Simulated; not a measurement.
# YZn15Se16: the cost of one run

All numbers below are computed with an electronic-structure code (DFT PBEsol, scalar-relativistic, plane waves, PAW).

4 further runs of the same task are left out: 4 set aside as unsound or not needed. Runs told in other sessions of the task aren't counted.

## 1. The starting structure

The cell holds 32 atoms (Se16YZn15): a = 9.757 Å, b = 9.757 Å, c = 9.757 Å, α = 109.47°, β = 109.47°, γ = 109.47°.

The coordinates of this cell stand in the input of its own run.

The host was relaxed before at PBEsol: a = 5.633 Å, b = 5.633 Å, c = 5.633 Å, α = 90.00°, β = 90.00°, γ = 90.00° (conventional cell), 22.345 Å³/atom.

Places, in fractions of the supercell: Y in place of Zn at (0.250, 0.750, 0.000). The start keeps the symmetry of the ideal site.

Earlier runs gave the host's free energy in this supercell, -139303.303 eV, the gap of its unit cell over the zone, 1.24 eV, and ε0 = 10.31.

## 2. Charge 0, atoms relaxed

Contents of input.yaml:

```yaml
crystal:
  lattice:
    - [5.6332473133, -5.6332473133, 5.6332473133]
    - [-5.6332473133, 5.6332473133, 5.6332473133]
    - [-5.6332473133, -5.6332473133, -5.6332473133]
  atoms:
    - { symbol: "Y", position: [0.25, 0.75, 0.0], spin: 0.2 }
    - { symbol: Zn, position: [0.5, 0.75, 0.75] }
    - { symbol: Zn, position: [0.75, 0.75, 0.5] }
    - { symbol: Zn, position: [0.0, 0.0, 1.0] }
    - { symbol: Zn, position: [0.25, 0.0, 0.75] }
    - { symbol: Zn, position: [0.0, 0.75, 0.25] }
    - { symbol: Zn, position: [0.75, 0.25, 0.0] }
    - { symbol: Zn, position: [0.5, 0.0, 0.5] }
    - { symbol: Zn, position: [0.75, 0.0, 0.25] }
    - { symbol: Zn, position: [0.0, 0.25, 0.75] }
    - { symbol: Zn, position: [0.5, 0.5, 0.0] }
    - { symbol: Zn, position: [0.25, 0.25, 0.5] }
    - { symbol: Zn, position: [0.75, 0.5, 0.75] }
    - { symbol: Zn, position: [0.5, 0.25, 0.25] }
    - { symbol: Zn, position: [0.0, 0.5, 0.5] }
    - { symbol: Zn, position: [0.25, 0.5, 0.25] }
    - { symbol: Se, position: [0.25, 0.0, 0.0], spin: 0.2 }
    - { symbol: Se, position: [0.5, 0.0, 0.75] }
    - { symbol: Se, position: [0.75, 0.0, 0.5] }
    - { symbol: Se, position: [0.0, 0.25, 0.0] }
    - { symbol: Se, position: [0.25, 0.25, 0.75] }
    - { symbol: Se, position: [0.0, 0.0, 0.25] }
    - { symbol: Se, position: [0.75, 0.5, 0.0] }
    - { symbol: Se, position: [0.5, 0.25, 0.5] }
    - { symbol: Se, position: [0.75, 0.25, 0.25] }
    - { symbol: Se, position: [0.0, 0.5, 0.75], spin: 0.2 }
    - { symbol: Se, position: [0.5, 0.75, 0.0], spin: 0.2 }
    - { symbol: Se, position: [0.25, 0.5, 0.5] }
    - { symbol: Se, position: [0.75, 0.75, 0.75] }
    - { symbol: Se, position: [0.5, 0.5, 0.25] }
    - { symbol: Se, position: [0.0, 0.75, 0.5] }
    - { symbol: Se, position: [0.25, 0.75, 0.25], spin: 0.2 }
  host:
    lattice:
      - [0.0, 2.8166236567, 2.8166236567]
      - [2.8166236567, 0.0, 2.8166236567]
      - [2.8166236567, 2.8166236567, 0.0]
    atoms:
      - { symbol: Zn, position: [0.0, 0.0, 0.0] }
      - { symbol: Se, position: [0.75, 0.75, 0.75] }
basis:
  ecutwfc: 420
  xc_grid: 2
kpoints:
  mp_grid: { grid: [2, 2, 2], shift: [0.5, 0.5, 0.5] }
hamiltonian:
  xc: pbesol
scf:
  occupations: { method: gaussian, width: 0.02 }
  lower_state_search: "off"
output:
  forces: true
  stress: false
  eigenvalues: true
  populations: true
  charged_corrections:
    defect_position: [0.25, 0.75, 0.0]
    epsilon: [[10.3105, 0.0, 0.0], [0.0, 10.3105, 0.0], [0.0, 0.0, 10.3105]]
  write_density: true
  write_potential: true
  elf: true
  volumetric_format: npy
magnetization:
  spin_polarized: true
relax:
  adjacent_minimum: "off"
  f_tol: 0.03
  max_steps: 40
```

Command:

```bash
$ dft run input.yaml --threads 8 --pin off --max-ram 16384MiB --backend cpu --events-out ev --progress --plain --runs-dir out
```

What time and memory should one allow on 8 threads of Arm Neoverse V1, shared host?

About 3.2 min, with a peak of 3.9 GiB.
